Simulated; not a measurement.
# C9H5NO4Os: single points with varied inputs, part 2 of 2

Gaussian basis; the settings change from run to run.

## Step 8: BLYP/def2-mTZVP

Set apart from the defaults: atoms shaken by 0.08 Å, D3(BJ) with three-body dispersion.

in.yaml reads:

```yaml
crystal:
  periodic: [false, false, false]
  atoms:
    - {symbol: O, position_ang: [2.503163, -0.959373, -2.402684]}
    - {symbol: C, position_ang: [1.451398, -0.332120, -2.087522]}
    - {symbol: Os, position_ang: [-0.219196, 0.749870, -1.595137]}
    - {symbol: C, position_ang: [-0.083351, 1.649976, -3.386998]}
    - {symbol: O, position_ang: [0.014633, 2.010958, -4.381695]}
    - {symbol: C, position_ang: [0.220753, 2.529446, -0.833491]}
    - {symbol: O, position_ang: [0.463294, 3.648435, -0.398074]}
    - {symbol: C, position_ang: [-1.854874, 0.198104, -2.023461]}
    - {symbol: O, position_ang: [-2.866066, -0.034116, -2.168795]}
    - {symbol: N, position_ang: [-0.030685, -0.133338, 0.223459]}
    - {symbol: C, position_ang: [-0.725632, -1.212047, 0.518571]}
    - {symbol: C, position_ang: [-0.596699, -1.945722, 1.853983]}
    - {symbol: C, position_ang: [0.006712, -1.303534, 2.692365]}
    - {symbol: C, position_ang: [0.872994, -0.310330, 2.596737]}
    - {symbol: C, position_ang: [0.639503, 0.382200, 1.473899]}
    - {symbol: H, position_ang: [-1.338156, -1.657533, -0.153928]}
    - {symbol: H, position_ang: [-1.181383, -2.893535, 1.891295]}
    - {symbol: H, position_ang: [0.268297, -2.015863, 3.764612]}
    - {symbol: H, position_ang: [1.503050, 0.241309, 3.223616]}
    - {symbol: H, position_ang: [1.219495, 1.259214, 1.041875]}
basis:
  gaussian: {orbitals: def2-mTZVP}
hamiltonian: {xc: {name: BLYP}, dispersion: d3bjatm}
output: {forces: true}
```

On the command line:

```bash
dft run in.yaml --threads 11 --pin off --events-out ev --progress --plain --max-ram 166912MiB --backend cuda --devices 0, --max-vram 75GiB
```

Log, cut to the lines that bear on the results:

```text
Functional definition: BLYP
  name "BLYP"
  cite "Becke, Phys. Rev. A 38, 3098 (1988) doi:10.1103/PhysRevA.38.3098"
  cite "Lee, Yang & Parr, Phys. Rev. B 37, 785 (1988) doi:10.1103/PhysRevB.37.785"
[...]
2973 factors; their error is unknown
[...]
mean field -21558.76559681 eV, -792.2700226267 hartree, gradient 5.5e-5 eV, S^2 0.000000; 0 other end points of the search recorded, 0 dependent functions left out
[...]
reference -21558.76614006 eV, -792.2700425907 hartree; 57, 57 occupied and 280, 280 virtual orbitals, 2973 factors
Total energy: -21560.44992160 eV, -792.3319204209 hartree
Atom 0 at     2.503163    -0.959373    -2.402684 Å, force    -5.631644     3.340215     1.573040 eV/Å
Atom 1 at     1.451398    -0.332120    -2.087522 Å, force     4.880742    -3.113644    -1.341518 eV/Å
Atom 2 at    -0.219196     0.749870    -1.595137 Å, force     8.354172     3.850230    -2.090682 eV/Å
[...]
Atom 10 at    -0.725632    -1.212047     0.518571 Å, force     1.485889    -1.663268     3.653095 eV/Å
Atom 11 at    -0.596699    -1.945722     1.853983 Å, force    -6.733661    -3.200580   -10.562805 eV/Å
Atom 12 at     0.006712    -1.303534     2.692365 Å, force     5.327464    -3.386471    13.516904 eV/Å
Atom 13 at     0.872994    -0.310330     2.596737 Å, force     0.024377     4.191115    -2.298861 eV/Å
Atom 14 at     0.639503     0.382200     1.473899 Å, force     1.986157     2.519589    -6.495994 eV/Å
Atom 15 at    -1.338156    -1.657533    -0.153928 Å, force    -1.649756    -1.140925    -2.431486 eV/Å
Atom 16 at    -1.181383    -2.893535     1.891295 Å, force     0.568949     0.752452     0.429978 eV/Å
Atom 17 at     0.268297    -2.015863     3.764612 Å, force    -1.073749     1.837345    -2.190578 eV/Å
Atom 18 at     1.503050     0.241309     3.223616 Å, force     0.809778    -0.091823     1.862515 eV/Å
Atom 19 at     1.219495     1.259214     1.041875 Å, force    -0.470484    -0.704981     1.456529 eV/Å
Dipole moment:    -0.102103    -0.571320     0.858173 e Å
```

It took 2.1 s on 1 × H100 with 11 threads of AMD EPYC 7R13, shared host.

Largest force 19.257 eV/Å, dipole 4.98 D.

## Step 9: PBE-QIDH/def2-TZVP

Options: multiplicity 3.

in.yaml reads:

```yaml
crystal:
  periodic: [false, false, false]
  atoms:
    - {symbol: O, position_ang: [2.344462, -0.939275, -2.409448]}
    - {symbol: C, position_ang: [1.452296, -0.282262, -2.114341]}
    - {symbol: Os, position_ang: [-0.058885, 0.839904, -1.634510]}
    - {symbol: C, position_ang: [-0.048475, 1.649760, -3.345660]}
    - {symbol: O, position_ang: [-0.037030, 2.134230, -4.379451]}
    - {symbol: C, position_ang: [0.189544, 2.567650, -0.798393]}
    - {symbol: O, position_ang: [0.328566, 3.605653, -0.328814]}
    - {symbol: C, position_ang: [-1.883551, 0.252868, -1.904227]}
    - {symbol: O, position_ang: [-2.967940, -0.075676, -2.086727]}
    - {symbol: N, position_ang: [-0.012306, -0.141565, 0.321240]}
    - {symbol: C, position_ang: [-0.683996, -1.279792, 0.536475]}
    - {symbol: C, position_ang: [-0.651489, -1.949837, 1.743133]}
    - {symbol: C, position_ang: [0.108471, -1.436297, 2.779386]}
    - {symbol: C, position_ang: [0.811106, -0.264630, 2.558741]}
    - {symbol: C, position_ang: [0.728186, 0.347331, 1.323970]}
    - {symbol: H, position_ang: [-1.257010, -1.660465, -0.297560]}
    - {symbol: H, position_ang: [-1.218021, -2.865229, 1.854680]}
    - {symbol: H, position_ang: [0.155109, -1.940342, 3.737203]}
    - {symbol: H, position_ang: [1.426153, 0.181643, 3.329378]}
    - {symbol: H, position_ang: [1.274790, 1.256341, 1.114925]}
basis:
  gaussian: {orbitals: def2-TZVP}
magnetization: {spin_polarized: true, initial_magnetization: 2}
hamiltonian: {xc: {name: PBE-QIDH}}
```

Launched as before.

Log, cut to the lines that bear on the results:

```text
Functional definition: PBE-QIDH
  name "PBE-QIDH"
  cite "Brémond, Sancho-García, Pérez-Jiménez & Adamo, J. Chem. Phys. 141, 031101 (2014) doi:10.1063/1.4890314"
  cite "Perdew, Burke & Ernzerhof, Phys. Rev. Lett. 77, 3865 (1996) doi:10.1103/PhysRevLett.77.3865"
[...]
3453 factors; integrals over basis functions are off by at most 1.0e-3 eV
[...]
mean field -21508.10876791 eV, -790.4084185010 hartree, gradient 3.3e-6 eV, S^2 2.039519; 14 other end points of the search recorded, 0 dependent functions left out
14 core orbitals not correlated: weight in the atoms' cores, before any rotation towards them, 1.000 or more for the frozen orbitals, at most 0.000 for the correlated occupied ones
reference -21508.10878552 eV, -790.4084191482 hartree; 44, 42 occupied and 446, 448 virtual orbitals, 3453 factors
second order -93.64228955 eV of doubles, -0.00000000 eV of singles
Total energy: -21539.32288204 eV, -791.5555160375 hartree
```

Wall time 21 s (1 × H100 with 11 threads of AMD EPYC 7R13, shared host); peak host memory 3.1 GiB.

⟨S²⟩ 2.040.

## Step 10: SVWN5/def2-TZVPD

Options: charge +1, multiplicity 2, restricted open-shell orbitals, coordinates scaled by 0.92.

in.yaml reads:

```yaml
crystal:
  periodic: [false, false, false]
  atoms:
    - {symbol: O, position_ang: [2.156905, -0.864133, -2.216692]}
    - {symbol: C, position_ang: [1.336112, -0.259681, -1.945193]}
    - {symbol: Os, position_ang: [-0.054174, 0.772712, -1.503749]}
    - {symbol: C, position_ang: [-0.044597, 1.517779, -3.078007]}
    - {symbol: O, position_ang: [-0.034068, 1.963491, -4.029095]}
    - {symbol: C, position_ang: [0.174380, 2.362238, -0.734521]}
    - {symbol: O, position_ang: [0.302281, 3.317201, -0.302509]}
    - {symbol: C, position_ang: [-1.732867, 0.232639, -1.751889]}
    - {symbol: O, position_ang: [-2.730505, -0.069622, -1.919789]}
    - {symbol: N, position_ang: [-0.011321, -0.130240, 0.295540]}
    - {symbol: C, position_ang: [-0.629276, -1.177409, 0.493557]}
    - {symbol: C, position_ang: [-0.599370, -1.793850, 1.603683]}
    - {symbol: C, position_ang: [0.099793, -1.321394, 2.557035]}
    - {symbol: C, position_ang: [0.746217, -0.243459, 2.354041]}
    - {symbol: C, position_ang: [0.669931, 0.319545, 1.218052]}
    - {symbol: H, position_ang: [-1.156449, -1.527628, -0.273755]}
    - {symbol: H, position_ang: [-1.120579, -2.636011, 1.706305]}
    - {symbol: H, position_ang: [0.142701, -1.785115, 3.438227]}
    - {symbol: H, position_ang: [1.312061, 0.167112, 3.063028]}
    - {symbol: H, position_ang: [1.172806, 1.155834, 1.025731]}
basis:
  gaussian: {orbitals: def2-TZVPD}
total_charge: 1
magnetization: {spin_polarized: false, initial_magnetization: 1}
hamiltonian: {xc: {name: SVWN5}}
output: {forces: true}
```

Same command.

Log, cut to the lines that bear on the results:

```text
Functional definition: SVWN5
  name "SVWN5"
  cite "Dirac, Proc. Camb. Phil. Soc. 26, 376 (1930) doi:10.1017/S0305004100016108"
  cite "Slater, Phys. Rev. 81, 385 (1951) doi:10.1103/PhysRev.81.385"
  cite "Vosko, Wilk & Nusair, Can. J. Phys. 58, 1200 (1980) doi:10.1139/p80-159"
[...]
3109 factors; their error is unknown
[...]
mean field -21398.95595763 eV, -786.3971267096 hartree, gradient 7.1e-6 eV, S^2 0.750000; 5 other end points of the search recorded, 0 dependent functions left out
[...]
reference -21398.95603621 eV, -786.3971295973 hartree; 57, 56 occupied and 561, 562 virtual orbitals, 3109 factors
Total energy: -21398.95603621 eV, -786.3971295973 hartree
Atom 0 at     2.156905    -0.864133    -2.216692 Å, force    10.507955    -7.749914    -3.501436 eV/Å
Atom 1 at     1.336112    -0.259681    -1.945193 Å, force    -4.540262     3.402456     1.552920 eV/Å
[...]
Atom 10 at    -0.629276    -1.177409     0.493557 Å, force    -2.142026    -1.897291    -2.096831 eV/Å
Atom 11 at    -0.599370    -1.793850     1.603683 Å, force    -1.735531    -2.837192     0.433334 eV/Å
Atom 12 at     0.099793    -1.321394     2.557035 Å, force     0.112698    -1.542392     2.995524 eV/Å
Atom 13 at     0.746217    -0.243459     2.354041 Å, force     1.870553     1.315154     2.447468 eV/Å
Atom 14 at     0.669931     0.319545     1.218052 Å, force     2.029796     2.910110     0.228141 eV/Å
Atom 15 at    -1.156449    -1.527628    -0.273755 Å, force    -2.487506    -1.803324    -3.344836 eV/Å
Atom 16 at    -1.120579    -2.636011     1.706305 Å, force    -2.287414    -3.701662     0.456056 eV/Å
Atom 17 at     0.142701    -1.785115     3.438227 Å, force     0.185137    -2.027463     3.856446 eV/Å
Atom 18 at     1.312061     0.167112     3.063028 Å, force     2.486603     1.799066     3.118610 eV/Å
Atom 19 at     1.172806     1.155834     1.025731 Å, force     2.384656     3.808963    -0.623811 eV/Å
Dipole moment:     0.177231    -0.619311     0.946635 e Å
```

Run time: 10 s. Hardware: 1 × H100 with 11 threads of AMD EPYC 7R13, shared host.

Largest force 14.448 eV/Å.

## Step 11: The runs in one table

| level | charge | multiplicity | geometry | functions | energy (eV) | time |
| --- | --- | --- | --- | --- | --- | --- |
| LC-wPBE/def2-SVP | 0 | 1 | relaxed | 253 | -21535.576 | 3.4 s |
| r2SCAN0/def2-TZVP | 0 | 1 | relaxed | 504 | -21557.906 | 2.5 s |
| revPBE0/def2-mTZVP | 0 | 1 | shaken | 337 | -21556.035 | 2.1 s |
| RPA/def2-TZVPP | 1 | 2 | relaxed | 560 | -21522.459 | 12 s |
| wB97X/def2-SVP | 0 | 1 | shaken | 253 | -21512.765 | 8 s |
| HF/def2-TZVPD | 0 | 1 | shaken | 618 | -21432.130 | 3.8 s |
| BLYP/def2-mTZVP | 0 | 1 | shaken | 337 | -21560.450 | 2.1 s |
| PBE-QIDH/def2-TZVP | 0 | 3 | relaxed | 504 | -21539.323 | 21 s |
| SVWN5/def2-TZVPD | 1 | 2 | scaled | 618 | -21398.956 | 10 s |

## Step 12: Outcome

The summary covers parts 1 to 2.

| quantity | value |
| --- | --- |
| runs | 9 |
| quickest | revPBE0/def2-mTZVP, 2.1 s |
| slowest | PBE-QIDH/def2-TZVP, 21 s |
| spread of total energies, same state and geometry | 22.3 eV |

What this shows: Run time spans a factor of 10, from revPBE0/def2-mTZVP to PBE-QIDH/def2-TZVP. The jobs differ in tasks and options as well as level. The totals spread over 22 eV; they can't be compared across methods or bases. At the PBE0-D4/def2-TZVP geometry and in the same state, runs without warnings or point charges leave forces up to 0.36 eV/Å (LC-wPBE/def2-SVP), against 95.6 eV/Å where the atoms were moved.
